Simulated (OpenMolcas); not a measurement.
# Cl⁴⁺: CASSCF and CASPT2 terms and fine-structure levels, part 2 of 3

Aim: the low terms and levels of Cl⁴⁺, with their order and spacing, then second-order correlation under several settings.

OpenMolcas 26.06; ANO-RCC-VQZP, DKH2, active space 3 electrons in 4 orbitals (3s 3p), orbitals: per spin and parity. The steps go on from the part before.

### 8 CASPT2: IPEA 0.15, sigma1 regulariser 0.25 (closed shells correlated: 2s 2p)

a.inp reads:

```
>>> COPY JOB001 $Project.JobIph
&CASPT2
Multistate=1 1
Frozen=1 0
IPEA=0.15
Sig1=0.25
MaxIter=60
WThr=0.0 0.3 0.05
PrWF=0.5
NoMix
>>> COPY JOB002 $Project.JobIph
&CASPT2
Multistate=3 1 2 3
Frozen=1 0
IPEA=0.15
Sig1=0.25
MaxIter=60
WThr=0.0 0.3 0.05
PrWF=0.5
NoMix
>>> COPY JOB003 $Project.JobIph
&CASPT2
Multistate=3 1 2 3
Frozen=1 0
IPEA=0.15
Sig1=0.25
MaxIter=60
WThr=0.0 0.3 0.05
PrWF=0.5
NoMix
>>> COPY JOB004 $Project.JobIph
&CASPT2
Multistate=9 1 2 3 4 5 6 7 8 9
Frozen=1 0
IPEA=0.15
Sig1=0.25
MaxIter=60
WThr=0.0 0.3 0.05
PrWF=0.5
NoMix
```

The program printed:

```text
Orbital specifications:
      -----------------------

      Symmetry species                           1   2
                                                ag  au
      Frozen orbitals                            1   0
      Inactive orbitals                          1   3
      Active orbitals                            1   3
      Secondary orbitals                        27  23
      Deleted orbitals                           0   0
      Number of basis functions                 30  29
Type of calculation                        SS-CASPT2
      Fock operator                              state-specific
      IPEA shift                                 0.15
      Real shift                                 0.00
      Imaginary shift                            0.00
      Sigma^1 regularizer                        0.25
      The input orbitals will be transformed to quasi-canonical
Reference energy:        -455.2588950602
      E2 (Non-variational):      -0.0760964783
      Shift correction:          -0.0000038856
      E2 (Variational):          -0.0761003639
      Total energy:            -455.3349954241
      Residual norm:              0.0000002859
      Reference weight:           0.98639
      Contributions to the CASPT2 correlation energy
      Active & Virtual Only:         -0.0291947159
      One Inactive Excited:          -0.0153469300
      Two Inactive Excited:          -0.0315548324
::    CASPT2 Root  1     Total energy:   -455.33499542
Orbital specifications:
      -----------------------

      Symmetry species                           1   2
                                                ag  au
      Frozen orbitals                            1   0
      Inactive orbitals                          1   3
      Active orbitals                            1   3
      Secondary orbitals                        27  23
      Deleted orbitals                           0   0
      Number of basis functions                 30  29
Type of calculation                        MS-CASPT2
      Fock operator                              state-specific
      IPEA shift                                 0.15
      Real shift                                 0.00
      Imaginary shift                            0.00
      Sigma^1 regularizer                        0.25
      The input orbitals will be transformed to quasi-canonical
Reference energy:        -456.3048405368
      E2 (Non-variational):      -0.0889609701
      Shift correction:          -0.0000054934
      E2 (Variational):          -0.0889664635
      Total energy:            -456.3938070003
      Residual norm:              0.0000001216
      Reference weight:           0.98290
      Contributions to the CASPT2 correlation energy
      Active & Virtual Only:         -0.0418396500
      One Inactive Excited:          -0.0140714258
      Two Inactive Excited:          -0.0330498943
Reference energy:        -456.3048405368
      E2 (Non-variational):      -0.0889609722
      Shift correction:          -0.0000054934
      E2 (Variational):          -0.0889664656
      Total energy:            -456.3938070024
      Residual norm:              0.0000001216
      Reference weight:           0.98290
      Contributions to the CASPT2 correlation energy
      Active & Virtual Only:         -0.0418396521
      One Inactive Excited:          -0.0140714258
      Two Inactive Excited:          -0.0330498943
::    CASPT2 Root  1     Total energy:   -456.39380700
::    CASPT2 Root  2     Total energy:   -456.39380700
::    CASPT2 Root  3     Total energy:   -456.39380700
::    MS-CASPT2 Root  1     Total energy:   -456.39380700
::    MS-CASPT2 Root  2     Total energy:   -456.39380700
::    MS-CASPT2 Root  3     Total energy:   -456.39380700
Orbital specifications:
      -----------------------

      Symmetry species                           1   2
                                                ag  au
      Frozen orbitals                            1   0
      Inactive orbitals                          1   3
      Active orbitals                            1   3
      Secondary orbitals                        27  23
      Deleted orbitals                           0   0
      Number of basis functions                 30  29
Type of calculation                        MS-CASPT2
      Fock operator                              state-specific
      IPEA shift                                 0.15
      Real shift                                 0.00
      Imaginary shift                            0.00
      Sigma^1 regularizer                        0.25
      The input orbitals will be transformed to quasi-canonical
Reference energy:        -455.9514419036
      E2 (Non-variational):      -0.0626926370
      Shift correction:          -0.0000057501
      E2 (Variational):          -0.0626983871
      Total energy:            -456.0141402907
      Residual norm:              0.0000003336
      Reference weight:           0.99051
      Contributions to the CASPT2 correlation energy
      Active & Virtual Only:         -0.0181048457
      One Inactive Excited:          -0.0124707227
      Two Inactive Excited:          -0.0321170686
Reference energy:        -455.9514419036
      E2 (Non-variational):      -0.0626926370
      Shift correction:          -0.0000057501
      E2 (Variational):          -0.0626983871
      Total energy:            -456.0141402907
      Residual norm:              0.0000003336
      Reference weight:           0.99051
      Contributions to the CASPT2 correlation energy
      Active & Virtual Only:         -0.0181048457
      One Inactive Excited:          -0.0124707227
      Two Inactive Excited:          -0.0321170686
::    CASPT2 Root  1     Total energy:   -456.01414029
::    CASPT2 Root  2     Total energy:   -456.01414029
::    CASPT2 Root  3     Total energy:   -456.01414029
::    MS-CASPT2 Root  1     Total energy:   -456.01414029
::    MS-CASPT2 Root  2     Total energy:   -456.01414029
::    MS-CASPT2 Root  3     Total energy:   -456.01414029
Orbital specifications:
      -----------------------

      Symmetry species                           1   2
                                                ag  au
      Frozen orbitals                            1   0
      Inactive orbitals                          1   3
      Active orbitals                            1   3
      Secondary orbitals                        27  23
      Deleted orbitals                           0   0
      Number of basis functions                 30  29
Type of calculation                        MS-CASPT2
      Fock operator                              state-specific
      IPEA shift                                 0.15
      Real shift                                 0.00
      Imaginary shift                            0.00
      Sigma^1 regularizer                        0.25
      The input orbitals will be transformed to quasi-canonical
Reference energy:        -455.7294703419
      E2 (Non-variational):      -0.1382694630
      Shift correction:          -0.0039239656
      E2 (Variational):          -0.1421934286
      Total energy:            -455.8716637705
      Residual norm:              0.0000001627
      Reference weight:           0.92560
      Contributions to the CASPT2 correlation energy
      Active & Virtual Only:         -0.0912192472
      One Inactive Excited:          -0.0144842522
      Two Inactive Excited:          -0.0325659635
Reference energy:        -455.7294703419
      E2 (Non-variational):      -0.1382626673
      Shift correction:          -0.0039243560
      E2 (Variational):          -0.1421870233
      Total energy:            -455.8716573652
      Residual norm:              0.0000001703
      Reference weight:           0.92561
      Contributions to the CASPT2 correlation energy
      Active & Virtual Only:         -0.0912123548
      One Inactive Excited:          -0.0144844029
      Two Inactive Excited:          -0.0325659096
::    CASPT2 Root  1     Total energy:   -455.87166377
::    CASPT2 Root  2     Total energy:   -455.87165737
::    CASPT2 Root  3     Total energy:   -455.87168603
::    CASPT2 Root  4     Total energy:   -455.87168096
::    CASPT2 Root  5     Total energy:   -455.87168519
::    CASPT2 Root  6     Total energy:   -455.72998433
::    CASPT2 Root  7     Total energy:   -455.66220919
::    CASPT2 Root  8     Total energy:   -455.66220919
::    CASPT2 Root  9     Total energy:   -455.66220919
::    MS-CASPT2 Root  1     Total energy:   -455.87169170
::    MS-CASPT2 Root  2     Total energy:   -455.87168466
::    MS-CASPT2 Root  3     Total energy:   -455.87168103
::    MS-CASPT2 Root  4     Total energy:   -455.87165942
::    MS-CASPT2 Root  5     Total energy:   -455.87165678
::    MS-CASPT2 Root  6     Total energy:   -455.72998405
::    MS-CASPT2 Root  7     Total energy:   -455.66220919
::    MS-CASPT2 Root  8     Total energy:   -455.66220919
::    MS-CASPT2 Root  9     Total energy:   -455.66220919
```

This run: 2 s of run time, 1 thread of Intel Xeon 6975P-C (Granite Rapids), shared host.

SS-CASPT2: lowest energy less the reference's lowest, -0.0890 hartree; reference weights 0.926 to 0.991. These are the single-state energies of the run (the lines without MS-).

Fine-structure levels, from the RASSI matrix with the averaged CASPT2 term energies on its diagonal:

```tsv
Configuration	Term	J	E (eV)	g	Leading %
3s² 3p	²P°	1/2	0.0000	0.666	100
3s² 3p	²P°	3/2	0.1655	1.334	100
3s 3p²	⁴P	1/2	10.344	2.670	100
3s 3p²	⁴P	3/2	10.403	1.735	100
3s 3p²	⁴P	5/2	10.497	1.601	100
3s 3p²	²D	3/2	14.318	0.800	100
3s 3p²	²D	5/2	14.320	1.201	100
3s 3p²	²S	1/2	18.171	1.999	100
3s 3p²	²P	1/2	19.949	0.669	100
3s 3p²	²P	3/2	20.056	1.334	100
```

### 9 CASPT2: IPEA 0, sigma2 regulariser 0.5 (closed shells correlated: 2s 2p)

a.inp: that of step 8 with these lines changed.

```diff
@@ -4,4 +4,4 @@
 Frozen=1 0
-IPEA=0.15
-Sig1=0.25
+IPEA=0.0
+Sig2=0.5
 MaxIter=60
@@ -14,4 +14,4 @@
 Frozen=1 0
-IPEA=0.15
-Sig1=0.25
+IPEA=0.0
+Sig2=0.5
 MaxIter=60
@@ -24,4 +24,4 @@
 Frozen=1 0
-IPEA=0.15
-Sig1=0.25
+IPEA=0.0
+Sig2=0.5
 MaxIter=60
@@ -34,4 +34,4 @@
 Frozen=1 0
-IPEA=0.15
-Sig1=0.25
+IPEA=0.0
+Sig2=0.5
 MaxIter=60
```

Started as:

```console
$ OMP_NUM_THREADS=1 MOLCAS_MEM=2252 MOLCAS_PROJECT=a pymolcas a.inp > a.log
```

The program printed:

```text
Orbital specifications:
      -----------------------

      Symmetry species                           1   2
                                                ag  au
      Frozen orbitals                            1   0
      Inactive orbitals                          1   3
      Active orbitals                            1   3
      Secondary orbitals                        27  23
      Deleted orbitals                           0   0
      Number of basis functions                 30  29
Type of calculation                        SS-CASPT2
      Fock operator                              state-specific
      IPEA shift                                 0.00
      Real shift                                 0.00
      Imaginary shift                            0.00
      Sigma^2 regularizer                        0.50
      The input orbitals will be transformed to quasi-canonical
Reference energy:        -455.2588950602
      E2 (Non-variational):      -0.0780454327
      Shift correction:           0.0000000008
      E2 (Variational):          -0.0780454319
      Total energy:            -455.3369404921
      Residual norm:              0.0000003281
      Reference weight:           0.98483
      Contributions to the CASPT2 correlation energy
      Active & Virtual Only:         -0.0310002050
      One Inactive Excited:          -0.0154590047
      Two Inactive Excited:          -0.0315862230
::    CASPT2 Root  1     Total energy:   -455.33694049
Orbital specifications:
      -----------------------

      Symmetry species                           1   2
                                                ag  au
      Frozen orbitals                            1   0
      Inactive orbitals                          1   3
      Active orbitals                            1   3
      Secondary orbitals                        27  23
      Deleted orbitals                           0   0
      Number of basis functions                 30  29
Type of calculation                        MS-CASPT2
      Fock operator                              state-specific
      IPEA shift                                 0.00
      Real shift                                 0.00
      Imaginary shift                            0.00
      Sigma^2 regularizer                        0.50
      The input orbitals will be transformed to quasi-canonical
Reference energy:        -456.3048405368
      E2 (Non-variational):      -0.0914954477
      Shift correction:          -0.0000000395
      E2 (Variational):          -0.0914954872
      Total energy:            -456.3963360240
      Residual norm:              0.0000001388
      Reference weight:           0.98071
      Contributions to the CASPT2 correlation energy
      Active & Virtual Only:         -0.0442950359
      One Inactive Excited:          -0.0141373525
      Two Inactive Excited:          -0.0330630593
Reference energy:        -456.3048405368
      E2 (Non-variational):      -0.0914954477
      Shift correction:          -0.0000000395
      E2 (Variational):          -0.0914954872
      Total energy:            -456.3963360240
      Residual norm:              0.0000001388
      Reference weight:           0.98071
      Contributions to the CASPT2 correlation energy
      Active & Virtual Only:         -0.0442950359
      One Inactive Excited:          -0.0141373525
      Two Inactive Excited:          -0.0330630593
::    CASPT2 Root  1     Total energy:   -456.39633602
::    CASPT2 Root  2     Total energy:   -456.39633602
::    CASPT2 Root  3     Total energy:   -456.39633602
::    MS-CASPT2 Root  1     Total energy:   -456.39633602
::    MS-CASPT2 Root  2     Total energy:   -456.39633602
::    MS-CASPT2 Root  3     Total energy:   -456.39633602
Orbital specifications:
      -----------------------

      Symmetry species                           1   2
                                                ag  au
      Frozen orbitals                            1   0
      Inactive orbitals                          1   3
      Active orbitals                            1   3
      Secondary orbitals                        27  23
      Deleted orbitals                           0   0
      Number of basis functions                 30  29
Type of calculation                        MS-CASPT2
      Fock operator                              state-specific
      IPEA shift                                 0.00
      Real shift                                 0.00
      Imaginary shift                            0.00
      Sigma^2 regularizer                        0.50
      The input orbitals will be transformed to quasi-canonical
Reference energy:        -455.9514419036
      E2 (Non-variational):      -0.0636779163
      Shift correction:          -0.0000001209
      E2 (Variational):          -0.0636780372
      Total energy:            -456.0151199409
      Residual norm:              0.0000003895
      Reference weight:           0.98974
      Contributions to the CASPT2 correlation energy
      Active & Virtual Only:         -0.0189756184
      One Inactive Excited:          -0.0125558465
      Two Inactive Excited:          -0.0321464514
Reference energy:        -455.9514419036
      E2 (Non-variational):      -0.0636779163
      Shift correction:          -0.0000001209
      E2 (Variational):          -0.0636780372
      Total energy:            -456.0151199409
      Residual norm:              0.0000003895
      Reference weight:           0.98974
      Contributions to the CASPT2 correlation energy
      Active & Virtual Only:         -0.0189756184
      One Inactive Excited:          -0.0125558465
      Two Inactive Excited:          -0.0321464514
::    CASPT2 Root  1     Total energy:   -456.01511994
::    CASPT2 Root  2     Total energy:   -456.01511994
::    CASPT2 Root  3     Total energy:   -456.01511994
::    MS-CASPT2 Root  1     Total energy:   -456.01511994
::    MS-CASPT2 Root  2     Total energy:   -456.01511994
::    MS-CASPT2 Root  3     Total energy:   -456.01511994
Orbital specifications:
      -----------------------

      Symmetry species                           1   2
                                                ag  au
      Frozen orbitals                            1   0
      Inactive orbitals                          1   3
      Active orbitals                            1   3
      Secondary orbitals                        27  23
      Deleted orbitals                           0   0
      Number of basis functions                 30  29
Type of calculation                        MS-CASPT2
      Fock operator                              state-specific
      IPEA shift                                 0.00
      Real shift                                 0.00
      Imaginary shift                            0.00
      Sigma^2 regularizer                        0.50
      The input orbitals will be transformed to quasi-canonical
Reference energy:        -455.7294703419
      E2 (Non-variational):      -0.1332402592
      Shift correction:          -0.0105103457
      E2 (Variational):          -0.1437506049
      Total energy:            -455.8732209468
      Residual norm:              0.0000001944
      Reference weight:           0.94446
      Contributions to the CASPT2 correlation energy
      Active & Virtual Only:         -0.0860517665
      One Inactive Excited:          -0.0145914591
      Two Inactive Excited:          -0.0325970336
Reference energy:        -455.7294703419
      E2 (Non-variational):      -0.1332278654
      Shift correction:          -0.0105108335
      E2 (Variational):          -0.1437386989
      Total energy:            -455.8732090408
      Residual norm:              0.0000002010
      Reference weight:           0.94447
      Contributions to the CASPT2 correlation energy
      Active & Virtual Only:         -0.0860394109
      One Inactive Excited:          -0.0145914938
      Two Inactive Excited:          -0.0325969607
::    CASPT2 Root  1     Total energy:   -455.87322095
::    CASPT2 Root  2     Total energy:   -455.87320904
::    CASPT2 Root  3     Total energy:   -455.87326114
::    CASPT2 Root  4     Total energy:   -455.87325205
::    CASPT2 Root  5     Total energy:   -455.87325977
::    CASPT2 Root  6     Total energy:   -455.73227752
::    CASPT2 Root  7     Total energy:   -455.67200596
::    CASPT2 Root  8     Total energy:   -455.67200596
::    CASPT2 Root  9     Total energy:   -455.67200596
::    MS-CASPT2 Root  1     Total energy:   -455.87327161
::    MS-CASPT2 Root  2     Total energy:   -455.87326385
::    MS-CASPT2 Root  3     Total energy:   -455.87325219
::    MS-CASPT2 Root  4     Total energy:   -455.87320907
::    MS-CASPT2 Root  5     Total energy:   -455.87320627
::    MS-CASPT2 Root  6     Total energy:   -455.73227748
::    MS-CASPT2 Root  7     Total energy:   -455.67200596
::    MS-CASPT2 Root  8     Total energy:   -455.67200596
::    MS-CASPT2 Root  9     Total energy:   -455.67200596
```

This run: 1.9 s of run time, 1 thread of Intel Xeon 6975P-C (Granite Rapids), shared host.

SS-CASPT2: lowest energy less the reference's lowest, -0.0915 hartree; reference weights 0.944 to 0.990. These are the single-state energies of the run (the lines without MS-).

Levels with spin-orbit coupling, from the RASSI matrix with the averaged CASPT2 term energies on its diagonal:

```csv
Configuration,Term,J,E (eV),g,Leading %
3s² 3p,²P°,1/2,0.0000,0.666,100
3s² 3p,²P°,3/2,0.1655,1.334,100
3s 3p²,⁴P,1/2,10.386,2.670,100
3s 3p²,⁴P,3/2,10.445,1.735,100
3s 3p²,⁴P,5/2,10.540,1.601,100
3s 3p²,²D,3/2,14.344,0.800,100
3s 3p²,²D,5/2,14.346,1.201,100
3s 3p²,²S,1/2,18.177,1.998,100
3s 3p²,²P,1/2,19.751,0.670,100
3s 3p²,²P,3/2,19.859,1.334,100
```

Transitions at SS-CASPT2 energies (vacuum wavelengths; branching counts decays inside the model space alone):

```csv
upper,lower,type,λ (nm),A (s-1),branching %
3s 3p² ²P_3/2,3s² 3p ²P°_1/2,E1,62.43,2.00e+09,16.4
3s 3p² ²P_1/2,3s² 3p ²P°_1/2,E1,62.77,7.60e+09,62.8
3s 3p² ²P_3/2,3s² 3p ²P°_3/2,E1,62.96,1.02e+10,83.6
3s 3p² ²P_1/2,3s² 3p ²P°_3/2,E1,63.3,4.50e+09,37.2
3s 3p² ²S_1/2,3s² 3p ²P°_1/2,E1,68.21,2.48e+09,40.9
3s 3p² ²S_1/2,3s² 3p ²P°_3/2,E1,68.84,3.59e+09,59.1
3s 3p² ²D_3/2,3s² 3p ²P°_1/2,E1,86.44,1.33e+09,85.4
3s 3p² ²D_5/2,3s² 3p ²P°_3/2,E1,87.43,1.51e+09,100.0
3s 3p² ²D_3/2,3s² 3p ²P°_3/2,E1,87.45,2.26e+08,14.6
3s 3p² ⁴P_3/2,3s² 3p ²P°_1/2,E1,118.7,1.19e+04,18.2
3s 3p² ⁴P_1/2,3s² 3p ²P°_1/2,E1,119.4,1.87e+05,54.0
3s 3p² ⁴P_5/2,3s² 3p ²P°_3/2,E1,119.5,2.44e+05,100.0
3s 3p² ⁴P_3/2,3s² 3p ²P°_3/2,E1,120.6,5.35e+04,81.8
3s 3p² ⁴P_1/2,3s² 3p ²P°_3/2,E1,121.3,1.60e+05,46.0
3s 3p² ²P_3/2,3s 3p² ⁴P_5/2,M1,133,1.91e-01,0.0
3s 3p² ²S_1/2,3s 3p² ⁴P_1/2,M1,159.1,6.70e-01,0.0
3s 3p² ²S_1/2,3s 3p² ⁴P_3/2,M1,160.3,3.09e+00,0.0
3s 3p² ²P_3/2,3s 3p² ²D_3/2,M1,224.8,4.33e-01,0.0
3s 3p² ²P_3/2,3s 3p² ²D_5/2,M1,224.9,2.49e-01,0.0
3s 3p² ²S_1/2,3s 3p² ²D_3/2,E2,323.4,1.25e+01,0.0
3s 3p² ²S_1/2,3s 3p² ²D_5/2,E2,323.6,1.87e+01,0.0
3s 3p² ²D_5/2,3s 3p² ⁴P_5/2,M1,325.7,4.85e-01,0.0
```

[end of part 2 of 3]
